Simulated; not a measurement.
# AlAsH (doublet): one geometry, many settings at a displaced geometry (v1)

Aim: run AlAsH (doublet) at one geometry under a spread of methods and options, and see what each costs and gives.

Method: the settings change from run to run; program: unnamed code, Gaussian basis.

25 further runs of the same task are left out: 4 for a known fault of the program, 12 that didn't finish, 9 set aside as unsound or not needed. Runs told in other sessions of the task aren't counted.

## Step 1: What is computed

The geometry is a PBE0/def2-TZVP stationary point (not a proven minimum) with its atoms shifted at random (size 0.040 Å). No spin-orbit coupling is included. The filled d shell of As may be among the frozen orbitals whatever the setting's name suggests.

3 atoms, charge 0, spin multiplicity 2.

Atoms are counted from 1 here; the program's logs count them from 0.

Bond lengths: Al1–As2 2.227 Å, Al1–H3 1.638 Å. Angles: As2–Al1–H3 178.0°.

## Step 2: BCCD on UHF/cc-pVDZ

The input, in.yaml:

```yaml
crystal:
  periodic: [false, false, false]
  atoms:
    - {symbol: Al, position_ang: [-0.015433, -0.009008, -0.196694]}
    - {symbol: As, position_ang: [-0.016266, -0.025151, 2.030553]}
    - {symbol: H, position_ang: [0.031698, 0.034159, -1.833860]}
basis:
  gaussian: {orbitals: cc-pVDZ}
magnetization: {spin_polarized: true, initial_magnetization: 1}
correlation: {method: bccd, electrons: outside_noble_gas}
```

Command:

```bash
$ dft run in.yaml --threads 1 --pin off --events-out ev --progress --plain --max-ram 2393MiB
```

The program printed (excerpt; [...] marks lines left out):

```text
Functional definition: HF
  name "HF"
  cite "Fock, Z. Phys. 61, 126 (1930) doi:10.1007/BF01340294"
  parent pbe
[...]
553 factors; integrals over basis functions are off by at most 9.3e-4 eV
[...]
mean field -67392.68955797 eV, -2476.6356608499 hartree, gradient 1.1e-9 eV, S^2 0.804676; 34 other end points of the search recorded, 0 dependent functions left out
determinant -67392.68955797 eV, -2476.6356608499 hartree, with singles and doubles -67397.19655015 eV, -2476.8012897573 hartree
determinant -67392.68930995 eV, -2476.6356517353 hartree, with singles and doubles -67397.19651790 eV, -2476.8012885721 hartree
determinant -67390.58042092 eV, -2476.5581514928 hartree, with singles and doubles -67395.30747043 eV, -2476.7318673582 hartree
determinant -67390.56620195 eV, -2476.5576289553 hartree, with singles and doubles -67394.47741838 eV, -2476.7013635080 hartree
determinant -67390.54181030 eV, -2476.5567325788 hartree, with singles and doubles -67394.46108684 eV, -2476.7007633351 hartree
determinant -67390.08749772 eV, -2476.5400368993 hartree, with singles and doubles -67394.17584277 eV, -2476.6902808087 hartree
determinant -67389.85423520 eV, -2476.5314646598 hartree, with singles and doubles -67393.97250464 eV, -2476.6828082703 hartree
determinant -67389.82355576 eV, -2476.5303372110 hartree, with singles and doubles -67393.94959149 eV, -2476.6819662276 hartree
determinant -67389.45776658 eV, -2476.5168947067 hartree, with singles and doubles -67394.24156244 eV, -2476.6926959619 hartree
determinant -67389.45091451 eV, -2476.5166428979 hartree, with singles and doubles -67394.23443629 eV, -2476.6924340809 hartree
determinant -67389.27088776 eV, -2476.5100270366 hartree, with singles and doubles -67393.40028298 eV, -2476.6617795122 hartree
determinant -67389.19859155 eV, -2476.5073702000 hartree, with singles and doubles -67393.99300063 eV, -2476.6835614840 hartree
determinant -67389.19207151 eV, -2476.5071305930 hartree, with singles and doubles -67393.98564537 eV, -2476.6832911832 hartree
determinant -67392.68955797 eV, -2476.6356608499 hartree, with singles and doubles -67397.19878752 eV, -2476.8013719794 hartree
determinant -67392.68930995 eV, -2476.6356517353 hartree, with singles and doubles -67397.19870695 eV, -2476.8013690185 hartree
19 core orbitals not correlated: weight in the atoms' cores, before any rotation towards them, 1.000 or more for the frozen orbitals, at most 0.000 for the correlated occupied ones
reference -67392.68955797 eV, -2476.6356608499 hartree; 5, 4 occupied and 26, 27 virtual orbitals, 553 factors
second order -3.74493561 eV of doubles, -0.00000000 eV of singles
cycle   1  -4.49422554 eV  change    1.5e-2 eV  update   1.8e-2
[...]
cycle  11  -4.49084682 eV  change   -3.2e-6 eV  update   7.2e-6
Total energy: -67397.18040480 eV, -2476.8006964266 hartree
```

Wall time 42 s (1 thread of Arm Neoverse V1, shared host).

From the report: ⟨S²⟩ of the determinant 0.805 (pure doublet: 0.75); correlation -4.4908 eV; largest double amplitude 0.09.

## Step 3: CASSCF(7,6)/cc-pVDZ

Changes to in.yaml since step 2:

```diff
@@ -8,3 +8,3 @@
   gaussian: {orbitals: cc-pVDZ}
-magnetization: {spin_polarized: true, initial_magnetization: 1}
-correlation: {method: bccd, electrons: outside_noble_gas}
+magnetization: {spin_polarized: false, initial_magnetization: 1}
+correlation: {active_space: {window: {electrons: 7, orbitals: 6}, states: [{multiplicity: 2, weights: [1, 1]}], root: 1}}
```

Same command.

The program printed:

```text
Functional definition: HF
  name "HF"
  cite "Fock, Z. Phys. 61, 126 (1930) doi:10.1007/BF01340294"
  parent pbe
  exchange = exact_x
  correlation = 0
938 factors; integrals over basis functions are off by at most 1.3e-7 eV
mean field evaluation 1: about -67391.8836 eV, gradient 1.1e1 eV
mean field evaluation 2: about -67391.8854 eV, gradient 1.1e1 eV
mean field evaluation 4: about -67392.5781 eV, gradient 1.6e0 eV
mean field evaluation 8: about -67392.6054 eV, gradient 2.4e-3 eV
mean field evaluation 16: about -67392.6054 eV, gradient 2.3e-6 eV
mean field evaluation 32: about -67392.6035 eV, gradient 5.0e-1 eV
mean field evaluation 64: about -67392.6061 eV, gradient 8.2e-4 eV
mean field -67392.60544740 eV, -2476.6325698435 hartree, gradient 2.5e-6 eV, S^2 0.750000; 6 other end points of the search recorded, 0 dependent functions left out
reference -67392.60544740 eV, -2476.6325698435 hartree; 24, 23 occupied and 26, 27 virtual orbitals, 938 factors
state -67393.48408219 eV, -2476.6648590762 hartree
state -67393.34336951 eV, -2476.6596879808 hartree
Total energy: -67393.34336951 eV, -2476.6596879808 hartree
```

Wall time 13 s (1 thread of Arm Neoverse V1, shared host).

From the report: 300 determinants; active occupations (of the averaged states) 1.99, 1.96, 1.49, 1.48, 0.04, 0.04.

## Step 4: BCCD(T) on UHF/def2-mTZVP

The input, in.yaml:

```yaml
crystal:
  periodic: [false, false, false]
  atoms:
    - {symbol: Al, position_ang: [-0.015433, -0.009008, -0.196694]}
    - {symbol: As, position_ang: [-0.016266, -0.025151, 2.030553]}
    - {symbol: H, position_ang: [0.031698, 0.034159, -1.833860]}
basis:
  gaussian: {orbitals: def2-mTZVP}
magnetization: {spin_polarized: true, initial_magnetization: 1}
correlation: {method: bccd_t, electrons: outside_noble_gas}
output: {forces: true}
```

Launched as before.

The program printed (excerpt; [...] marks lines left out):

```text
Functional definition: HF
  name "HF"
  cite "Fock, Z. Phys. 61, 126 (1930) doi:10.1007/BF01340294"
  parent pbe
[...]
602 factors; integrals over basis functions are off by at most 9.8e-4 eV
[...]
mean field -67393.31348083 eV, -2476.6585895920 hartree, gradient 1.8e-10 eV, S^2 0.810161; 21 other end points of the search recorded, 0 dependent functions left out
determinant -67393.31348083 eV, -2476.6585895920 hartree, with singles and doubles -67397.57312992 eV, -2476.8151288089 hartree
determinant -67393.31309102 eV, -2476.6585752665 hartree, with singles and doubles -67397.57304000 eV, -2476.8151255041 hartree
determinant -67391.23284448 eV, -2476.5821276164 hartree, with singles and doubles -67394.87929849 eV, -2476.7161323295 hartree
determinant -67391.23192925 eV, -2476.5820939823 hartree, with singles and doubles -67395.69603283 eV, -2476.7461467628 hartree
[...]
19 core orbitals not correlated: weight in the atoms' cores, before any rotation towards them, 1.000 or more for the frozen orbitals, at most 0.000 for the correlated occupied ones
reference -67393.31348083 eV, -2476.6585895920 hartree; 5, 4 occupied and 37, 38 virtual orbitals, 602 factors
second order -3.55022099 eV of doubles, -0.00000000 eV of singles
cycle   1  -4.23438688 eV  change    1.5e-2 eV  update   1.6e-2
[...]
cycle   7  -4.23180368 eV  change  -2.7e-11 eV  update  9.9e-10
perturbative correction -0.21171333 eV, -0.0077803213 hartree
[...]
Total energy: -67397.75699784 eV, -2476.8218858300 hartree
Atom 0 at    -0.015433    -0.009008    -0.196694 Å, force     0.031315     0.029115    -1.149675 eV/Å
Atom 1 at    -0.016266    -0.025151     2.030553 Å, force    -0.007397    -0.009572     0.656766 eV/Å
Atom 2 at     0.031698     0.034159    -1.833860 Å, force    -0.023919    -0.019543     0.492910 eV/Å
Dipole moment:    -0.001086     0.002385    -0.445278 e Å
```

Wall time 45 s (1 thread of Arm Neoverse V1, shared host); peak memory 0.26 GiB.

From the report: ⟨S²⟩ of the determinant 0.810 (pure doublet: 0.75); correlation -4.4435 eV; largest double amplitude 0.09.

## Step 5: CCSDT/cc-pVDZ

The input, in.yaml:

```yaml
crystal:
  periodic: [false, false, false]
  atoms:
    - {symbol: Al, position_ang: [-0.015433, -0.009008, -0.196694]}
    - {symbol: As, position_ang: [-0.016266, -0.025151, 2.030553]}
    - {symbol: H, position_ang: [0.031698, 0.034159, -1.833860]}
basis:
  gaussian: {orbitals: cc-pVDZ}
magnetization: {spin_polarized: false, initial_magnetization: 1}
hamiltonian: {xc: {name: r2SCAN}}
correlation: {method: ccsdt, electrons: outside_noble_gas}
```

Same command.

The program printed (excerpt; [...] marks lines left out):

```text
Functional definition: r2SCAN
  name "r2SCAN"
  cite "Furness, Kaplan, Ning, Perdew & Sun, J. Phys. Chem. Lett. 11, 8208 (2020) doi:10.1021/acs.jpclett.0c02405"
  cite "Furness, Kaplan, Ning, Perdew & Sun, J. Phys. Chem. Lett. 11, 9248 (2020) doi:10.1021/acs.jpclett.0c03077"
  parent r2scan
[...]
938 factors; integrals over basis functions are off by at most 1.3e-7 eV
[...]
mean field -67451.15990589 eV, -2478.7844065033 hartree, gradient 3.4e-6 eV, S^2 0.750000; 5 other end points of the search recorded, 0 dependent functions left out
[...]
19 core orbitals not correlated: weight in the atoms' cores, before any rotation towards them, 1.000 or more for the frozen orbitals, at most 0.000 for the correlated occupied ones
reference -67392.14868315 eV, -2476.6157840667 hartree; 5, 4 occupied and 26, 27 virtual orbitals, 938 factors
second order -4.08062471 eV of doubles, -0.23050617 eV of singles
cycle   1  -4.59534429 eV  change   -2.9e-1 eV  update   1.0e-1
[...]
cycle  20  -5.06784291 eV  change   -2.3e-7 eV  update   7.7e-7
Total energy: -67397.21652606 eV, -2476.8020238586 hartree
```

Wall time 75 s (1 thread of Arm Neoverse V1, shared host).

From the report: correlation -5.0678 eV; T1 0.020; largest double amplitude 0.11. The orbitals are Kohn-Sham ones, so correlation energy and T1 don't compare with those on Hartree-Fock orbitals.

## Step 6: HF (ROHF)/aug-cc-pVDZ

Changes to in.yaml since step 5:

```diff
@@ -7,5 +7,6 @@
 basis:
-  gaussian: {orbitals: cc-pVDZ}
+  gaussian: {orbitals: aug-cc-pVDZ}
 magnetization: {spin_polarized: false, initial_magnetization: 1}
-hamiltonian: {xc: {name: r2SCAN}}
-correlation: {method: ccsdt, electrons: outside_noble_gas}
+hamiltonian: {xc: hf, pseudopotentials: {relativity: scalar}}
+accuracy: high
+output: {forces: true, orbitals: {seedname: orbitals}}
```

Launched as before.

The program printed (excerpt; [...] marks lines left out):

```text
Functional definition: HF
  name "HF"
  cite "Fock, Z. Phys. 61, 126 (1930) doi:10.1007/BF01340294"
  parent pbe
[...]
1258 factors; integrals over basis functions are off by at most 4.5e-9 eV
[...]
mean field -67931.47331748 eV, -2496.4355988109 hartree, gradient 1.6e-10 eV, S^2 0.750000; 2 other end points of the search recorded, 0 dependent functions left out
[...]
reference -67931.47331748 eV, -2496.4355988109 hartree; 24, 23 occupied and 48, 49 virtual orbitals, 1258 factors
Total energy: -67931.47331748 eV, -2496.4355988109 hartree
Relativity: scalar
Atom 0 at    -0.015433    -0.009008    -0.196694 Å, force     0.068107     0.053319    -1.070799 eV/Å
Atom 1 at    -0.016266    -0.025151     2.030553 Å, force    -0.018521    -0.013999     0.219664 eV/Å
Atom 2 at     0.031698     0.034159    -1.833860 Å, force    -0.049587    -0.039320     0.851135 eV/Å
Dipole moment:    -0.004220     0.001974    -0.688039 e Å
```

Run time: 22 s. Hardware: 1 thread of Arm Neoverse V1, shared host.

## Step 7: CCSD/def2-SVP

The input, in.yaml:

```yaml
crystal:
  periodic: [false, false, false]
  atoms:
    - {symbol: Al, position_ang: [-0.015433, -0.009008, -0.196694]}
    - {symbol: As, position_ang: [-0.016266, -0.025151, 2.030553]}
    - {symbol: H, position_ang: [0.031698, 0.034159, -1.833860]}
basis:
  gaussian: {orbitals: def2-SVP}
magnetization: {spin_polarized: true, initial_magnetization: 1}
hamiltonian: {xc: {name: PBE}}
correlation: {method: ccsd, electrons: outside_noble_gas}
```

Launched as before.

The program printed (excerpt; [...] marks lines left out):

```text
Functional definition: PBE
  name "PBE"
  cite "Perdew, Burke & Ernzerhof, Phys. Rev. Lett. 77, 3865 (1996) doi:10.1103/PhysRevLett.77.3865"
  parent pbe
[...]
527 factors; integrals over basis functions are off by at most 9.1e-4 eV
[...]
mean field -67430.53779711 eV, -2478.0265579836 hartree, gradient 2.8e-8 eV, S^2 0.753950; 5 other end points of the search recorded, 0 dependent functions left out
19 core orbitals not correlated: weight in the atoms' cores, before any rotation towards them, 1.000 or more for the frozen orbitals, at most 0.000 for the correlated occupied ones
reference -67383.03596660 eV, -2476.2808979103 hartree; 5, 4 occupied and 31, 32 virtual orbitals, 527 factors
second order -4.16575357 eV of doubles, -0.29092488 eV of singles
cycle   1  -4.67171896 eV  change   -2.3e-1 eV  update   8.5e-2
[...]
cycle  12  -4.89416099 eV  change    2.6e-6 eV  update   1.0e-5
Total energy: -67387.93012759 eV, -2476.4607550093 hartree
```

It took 90 s on 1 thread of Arm Neoverse V1, shared host.

From the report: ⟨S²⟩ of the determinant 0.754 (pure doublet: 0.75); correlation -4.8942 eV; T1 0.022; largest double amplitude 0.10. The orbitals are Kohn-Sham ones, so correlation energy and T1 don't compare with those on Hartree-Fock orbitals.

## Step 8: The runs in one table

Where basis and cores are those of an earlier UCCSDT(Q)/cc-pVDZ run (-67397.4475 eV), and the records show the same count of frozen orbitals and kind of state, the miss against it is given; a blank cell means that this couldn't be shown.

| level | correlated | functions | energy (eV) | from UCCSDT(Q) (meV) | time |
| --- | --- | --- | --- | --- | --- |
| BCCD on UHF/cc-pVDZ | outside noble gas | 50 | -67397.1804 | 267.1 | 42 s |
| CASSCF(7,6)/cc-pVDZ (excited root 1 of an average) |  | 50 | -67393.3434 |  | 13 s |
| BCCD(T) on UHF/def2-mTZVP | outside noble gas | 61 | -67397.7570 |  | 45 s |
| CCSDT/cc-pVDZ (on r2SCAN orbitals) | outside noble gas | 50 | -67397.2165 | 231.0 | 75 s |
| HF (ROHF)/aug-cc-pVDZ (relativity set) |  | 72 | -67931.4733 |  | 22 s |
| CCSD/def2-SVP (on PBE orbitals) | outside noble gas | 55 | -67387.9301 |  | 90 s |

## Step 9: Summary of results

```
quantity                                                     value
    runs                                                         6
quickest  CASSCF(7,6)/cc-pVDZ (excited root 1 of an average), 13 s
 slowest                     CCSD/def2-SVP (on PBE orbitals), 90 s
```

**Reading.** Total energies in different bases, with other cores or another treatment of relativity can't be set against each other. «valence» and «outside noble gas» are the program's key words; the logs give how many orbitals each freezes, and for Ga to Kr the 3d shell needn't follow the word's plain sense. CCSD/def2-SVP (on PBE orbitals) took 7 times as long as CASSCF(7,6)/cc-pVDZ (excited root 1 of an average); the jobs differ in more than the method. Among the correlated runs with a miss given, it spans +231 to +267 meV. Cores frozen from Kohn-Sham orbitals shift the total energy.
